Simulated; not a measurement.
# InF3: further runs on the relaxed cell, part 2 of 2

Aim: for InF3, compare with the cell as listed and compute the optical spectrum.

DFT PBE, scalar-relativistic, plane waves, PAW.

**6. Dielectric function, independent particles**

Contents of input.yaml:

```yaml
crystal:
  lattice:
    - [2.7882338532, 1.6097875657, 4.8642673948]
    - [-2.7882338532, 1.6097875657, 4.8642673948]
    - [0.0, -3.2195751314, 4.8642673948]
  atoms:
    - { symbol: In, position: [0.0, 0.0, 0.0] }
    - { symbol: In, position: [0.5, 0.5, 0.5] }
    - { symbol: F, position: [0.8563813364, 0.6436186636, 0.25] }
    - { symbol: F, position: [0.25, 0.8563813364, 0.6436186636] }
    - { symbol: F, position: [0.6436186636, 0.25, 0.8563813364] }
    - { symbol: F, position: [0.1436186636, 0.3563813364, 0.75] }
    - { symbol: F, position: [0.75, 0.1436186636, 0.3563813364] }
    - { symbol: F, position: [0.3563813364, 0.75, 0.1436186636] }
basis:
  ecutwfc: 420
kpoints:
  mp_grid: { grid: [6, 6, 6] }
hamiltonian:
  xc: pbe
scf:
  occupations: { method: gaussian, width: 0.02 }
  n_extra_bands: 32
output:
  forces: false
  stress: false
  eigenvalues: true
  optics: { e_range: [0, 14], sigma: 0.1, nscf_kmesh: { grid: [9, 9, 9] } }
checkpoint:
  read: start.run
  write: ck
  compress: false
  write_wavefunctions: false
  write_every: 100000
```

On the command line:

```console
$ dft run input.yaml --threads 2 --pin off --max-ram 5120MiB --backend cpu --events-out ev --progress --plain --runs-dir out
```

The log of the run:

```text
Warning: checkpoint.read: basis.xc_grid differs: saved 2, current 1 (points along each axis for each point of the dense box; where the key is left out runs that use forces, runs that use the stress, dielectric runs by a finite field, finite-displacement phonons, runs of phonons.displacement_patterns under a GGA or a meta-GGA, phonons by method: dfpt, dielectric runs by the response, runs on support functions, runs on PAW files under a meta-GGA or a hybrid on one, runs at kind: all_electron or under a hybrid on a GGA, runs under a text's formulas of a gradient, and runs on PAW files that evaluate rPW86 or Becke's exchange or LYP's correlation can take a finer level, which can go by the root key accuracy; a number is taken as typed: the saved number, typed, holds this deck to the state's level, where the deck is accepted there); the SCF iterates at this deck's level from the saved density; a trajectory continued from that state goes on on another energy surface; basis.xc_grid: 2, typed and accepted, keeps it on the saved one
Warning: RAYON_NUM_THREADS=2 ignored (pool sized by the plan → 2); use --threads N
scf.n_extra_bands = 32 over 34 filled bands (N_el = 68.0): the run solves 66 bands
Engine: dft, aarch64-unknown-linux-gnu
Pseudopotentials: kind: paw
Pseudopotential: In, paw, valence charge 13, recommended cutoff 420 eV (normal), In.paw
Pseudopotential: F, paw, valence charge 7, recommended cutoff 420 eV (normal), F.paw
Functional definition: PBE
  parameter kappa = 0.804
  parameter beta = 0.06672455060314922
  exchange = pbe_x(kappa = kappa, mu = beta*pi^2/3)
  correlation = pbe_c(beta = beta)
Crystal: 8 atoms, lattice volume = 130.999 Å³
Basis set: ecut = 420 eV, 2579 PW (Γ)
Bands: 66, of which v1, the nominal top of the filled ones, is band 34 counted from 1 (33 counted from 0)
Symmetry: 12 space group operations
Space group: R-3c (ITA 167), of the structure as read, at distance tolerance 5.1e-5 Å
k-points: 32 of 216
Non-local potential: In, projectors of the file, l = 0: 2, l = 1: 2, l = 2: 2, l = 3: 2
Non-local potential: F, projectors of the file, l = 0: 2, l = 1: 2, l = 2: 1
PAW form: soft (Blöchl's): semilocal exchange-correlation on the pseudo side does not see the compensation charge
PAW one-centre angular grid: In, 590 points (default); XC on 64 Gauss nodes
PAW one-centre angular grid: F, 110 points (default); XC on 64 Gauss nodes
Initial density: read from a saved state, or passed on in memory by an earlier SCF of this step, an earlier step, the calling program or the single point that the run made first
Initial wavefunctions: pseudopotential atomic-orbital guess
Functional: x = pbe(κ = 0.804, μ = 0.2195149727645171), c = pbe(β = 0.06672455060314922)
iter 1 solved again at ethr=2.76e-8 eV; its pass at ethr=3.10e-3 eV (dr2=1.88e-5 eV) is discarded
SCF iter   1: F=—  HF=-16049.195432 eV  |F-HF|=—  |Δ(HF+E_count)|=         —  Δρ=2.35e-6  dr2=1.14e-8  ethr=2.76e-8  ⟨swp⟩=10.2  Hψ=18048  notcnv=0  defer=6
preconditioner: auto → Resta (q_TF=auto, 2.446 Å⁻¹)  ε∞=2.1  [insulator: Δε(μ)=4.009 eV  Ē_g=25.233 eV  σ=0.020 eV  W_gap=1.00  n_scr=26 (ndim 8)  ℏωp=26.8 eV  f_vac=0.260  D(μ)=0.00/eV (n_scr^D=0)  ε∞_Penn≈2.1]
SCF iter   2: F=—  HF=-16049.195436 eV  |F-HF|=—  |Δ(HF+E_count)|=   3.16e-6  Δρ=1.48e-6  dr2=4.47e-9  ethr=1.68e-11  ⟨swp⟩=2.5  Hψ=3478  notcnv=0  defer=4
SCF iter   3: F=—  HF=-16049.195436 eV  |F-HF|=—  |Δ(HF+E_count)|=   1.22e-8  Δρ=9.91e-7  dr2=8.54e-10  ethr=6.57e-12  ⟨swp⟩=2.0  Hψ=2143  notcnv=0  defer=4
SCF iter   4: F=—  HF=-16049.195436 eV  |F-HF|=—  |Δ(HF+E_count)|=  1.60e-10  Δρ=1.60e-7  dr2=3.00e-11  ethr=1.26e-12  ⟨swp⟩=2.0  Hψ=2183  notcnv=0  defer=4
SCF iter   5: F=-16049.195436 eV  HF=-16049.195436 eV  |F-HF|=7.28e-12  |Δ(HF+E_count)|=  2.73e-11  Δρ=3.33e-8  dr2=5.70e-13  ethr=1.00e-12  ⟨swp⟩=7.9  Hψ=7250  notcnv=0
SCF 1 converged in 5 iterations: F = -16049.195436 eV  dr2 = 5.70e-13
NSCF: frozen V_eff on 85 k-points
Optics k sum: 0 of 85 k-points
[...]
NSCF: frozen V_eff on 1 k-points
NSCF: frozen V_eff on 1 k-points
NSCF: frozen V_eff on 1 k-points
NSCF: frozen V_eff on 1 k-points
NSCF: frozen V_eff on 1 k-points
NSCF: frozen V_eff on 1 k-points
SCF converged after 5 iterations
Free energy (F): -16049.195436 eV
Harris-Foulkes:  -16049.195436 eV  (|F-HF|=7.28e-12)
Internal energy: -16049.195436 eV  (E = F + TS)
E sigma→0 (E₀):  -16049.195436 eV
Fermi energy:    2.292312 eV
--- Per-component energies (eV) ---
  E_band       = -470.441719
  E_kinetic    = 1725.395925
  E_local      = -6959.769657  (includes V_loc(G=0)·N_el)
  E_nonlocal   = 1186.459076
  E_hartree    = 2704.287267
  E_xc         = -900.806469
  E_vxc        = -801.932611  (∫ρ·V_xc dr)
  E_paw        = -9530.424880  (= ΣΔE_a)
  E_vpaw       = -1029.181337  (= ΣTr[D̂ρ^β])
  E_aug_tail   = 0.012339  (compensation charges beyond the density's cutoff)
  E_ewald      = -4274.349035
  E_smearing   = -0.000000  (= −TS)
  E_closure    = -0.000000  (closes the sum)
  Σ components = -16049.195436   (vs F -16049.195436, Δ=0.00e0)
--- Band table (eV; the first three rows and the last of 32) ---
  k-point 0: bands = ["-19.8319", "-19.4721", "-19.4721", "-19.3482", "-19.3335", "-19.3335", "-10.7633", "-10.7633", "-10.3102", "-10.3102", "-10.2959", "-10.1895", "-10.1895", "-10.1895", "-9.6757", "-9.6757", "-4.8017", "-2.6200", "-2.6200", "-2.4267", "-0.8621", "-0.7365", "-0.7365", "-0.4845", "-0.3891", "-0.1990", "-0.1990", "-0.0421", "0.0057", "0.0057", "0.1029", "0.1029", "0.2810", "0.2810", "4.2966", "9.8166", "10.9430", "11.5415", "11.5415", "11.7388", "13.3454", "14.0424", "14.0424", "14.2761", "14.7825", "15.1197", "15.1197", "16.9997", "16.9997", "19.3151", "20.0961", "21.0913", "21.0913", "21.4350", "21.4350", "22.0836", "23.1075", "23.1075", "24.1755", "25.2225", "25.4917", "25.4917", "25.8829", "25.9696", "25.9696", "26.6413"]
  k-point 1: bands = ["-19.7997", "-19.4652", "-19.4641", "-19.3695", "-19.3542", "-19.3440", "-10.7002", "-10.7000", "-10.3020", "-10.3015", "-10.2881", "-10.1973", "-10.1969", "-10.1961", "-9.7625", "-9.7610", "-4.6864", "-2.8006", "-2.4492", "-2.3123", "-0.8254", "-0.7960", "-0.6823", "-0.5034", "-0.4409", "-0.3272", "-0.1814", "-0.0537", "-0.0245", "0.0019", "0.0401", "0.0423", "0.2533", "0.2711", "4.6661", "9.2039", "11.1867", "11.1958", "11.7866", "12.1692", "13.1917", "13.7675", "13.8775", "14.4371", "14.9406", "15.2723", "15.6370", "17.1398", "17.4857", "19.0470", "19.3588", "20.3094", "20.8156", "21.2538", "21.6438", "22.1199", "23.2519", "23.4172", "24.3304", "24.5456", "24.5920", "24.7409", "25.4038", "25.9407", "26.2333", "26.3736"]
  k-point 2: bands = ["-19.7111", "-19.4698", "-19.4423", "-19.4351", "-19.3778", "-19.3713", "-10.5228", "-10.5217", "-10.2797", "-10.2786", "-10.2675", "-10.2188", "-10.2176", "-10.2143", "-9.9858", "-9.9823", "-4.3541", "-3.2808", "-1.9992", "-1.9606", "-0.9865", "-0.8256", "-0.7870", "-0.5660", "-0.5573", "-0.4759", "-0.1658", "-0.1135", "-0.0969", "-0.0501", "0.0380", "0.0479", "0.1935", "0.2251", "5.5901", "8.0456", "11.0783", "11.7007", "11.7604", "12.4734", "13.1223", "13.2336", "13.7606", "15.1506", "15.3520", "15.7184", "16.4850", "16.7048", "18.0497", "18.5405", "19.5010", "19.5039", "20.1953", "20.3589", "21.1091", "21.7172", "23.2956", "23.5588", "23.6433", "23.9930", "24.1331", "24.6337", "25.1771", "25.3388", "26.5465", "26.9230"]
  k-point 31: bands = ["-19.5973", "-19.5973", "-19.4046", "-19.4046", "-19.4046", "-19.4046", "-10.2710", "-10.2710", "-10.2710", "-10.2710", "-10.2434", "-10.2434", "-10.2434", "-10.2434", "-10.2414", "-10.2414", "-3.7525", "-3.7525", "-1.4426", "-1.4426", "-1.4426", "-1.4426", "-0.6772", "-0.6772", "-0.3101", "-0.3101", "-0.2979", "-0.2979", "-0.2979", "-0.2979", "0.1170", "0.1170", "0.1170", "0.1170", "6.7500", "6.7500", "11.6589", "11.6589", "12.6693", "12.6693", "12.6693", "12.6693", "14.8085", "14.8085", "16.5214", "16.5214", "16.5214", "16.5214", "16.6021", "16.6021", "19.2456", "19.2456", "20.9061", "20.9061", "20.9061", "20.9061", "23.5978", "23.5978", "23.6973", "23.6973", "23.6973", "23.6973", "26.2390", "26.2390", "26.2390", "26.2390"]
```

Wall time 2.8 min (2 threads of Arm Neoverse V1, shared host); peak memory 1.9 GiB.

start.run is the saved state of the run that this one goes on from.

This is the independent-particle response: no local fields and no excitons. The solved bands cover transitions up to 12.0 eV in what follows. Bands above them add 0.21 to ε₁ at zero energy, put in as a constant. From optics.tsv, light polarised along z:

```csv
E (eV),n,κ,reflectivity,α (10⁵ cm⁻¹)
0.6,1.54,0.00,0.05,0.00
1.2,1.54,0.00,0.05,0.00
1.8,1.55,0.00,0.05,0.00
2.4,1.57,0.00,0.05,0.00
3.0,1.59,0.00,0.05,0.00
3.6,1.63,0.00,0.06,0.00
4.2,1.71,0.00,0.07,0.01
4.8,1.74,0.16,0.08,0.78
5.4,1.70,0.21,0.07,1.16
6.0,1.69,0.25,0.07,1.50
6.6,1.73,0.29,0.08,1.95
7.2,1.66,0.45,0.09,3.25
7.8,1.54,0.50,0.08,3.93
8.4,1.44,0.54,0.08,4.63
9.0,1.40,0.44,0.06,3.98
9.6,1.32,0.26,0.03,2.52
10.2,1.61,0.27,0.06,2.77
10.8,1.47,0.64,0.10,7.02
11.4,1.27,0.43,0.05,4.91
12.0,1.20,0.50,0.06,6.13
```

**7. Results**

The summary covers parts 1 to 2.

```
                                   quantity                                                       value
                                listed cell  25.7 meV/atom above the relaxed cell, 7.8 GPa, gap 4.51 eV
                 listed cell, atoms relaxed   5.3 meV/atom above the relaxed cell, 1.6 GPa, gap 4.15 eV
                     highest peak of ε₂ (z)                                              1.9 at 10.8 eV
                 reflectivity at 2.2 eV (z)                                                        0.05
                      ε₁ at zero energy (z)                                                        2.36
                      α passes 10⁴ cm⁻¹ (z)                                                   at 4.4 eV
step 3, run with xc_grid 3 (against step 2)                                                0.0 meV/atom
step 5, run with xc_grid 2 (against step 4)                                                0.0 meV/atom
```

What this shows: Held at the listed cell, the crystal is under 1.6 GPa and lies 5.3 meV/atom higher. Absorption along z passes 10⁴ cm⁻¹ at 4.4 eV, beside a least direct gap of 4.02 eV on the SCF mesh. The energies are Kohn-Sham differences, with no quasiparticle shift and no excitons. With a semilocal gap the spectrum usually lies too low in energy, while excitons would move weight downwards.
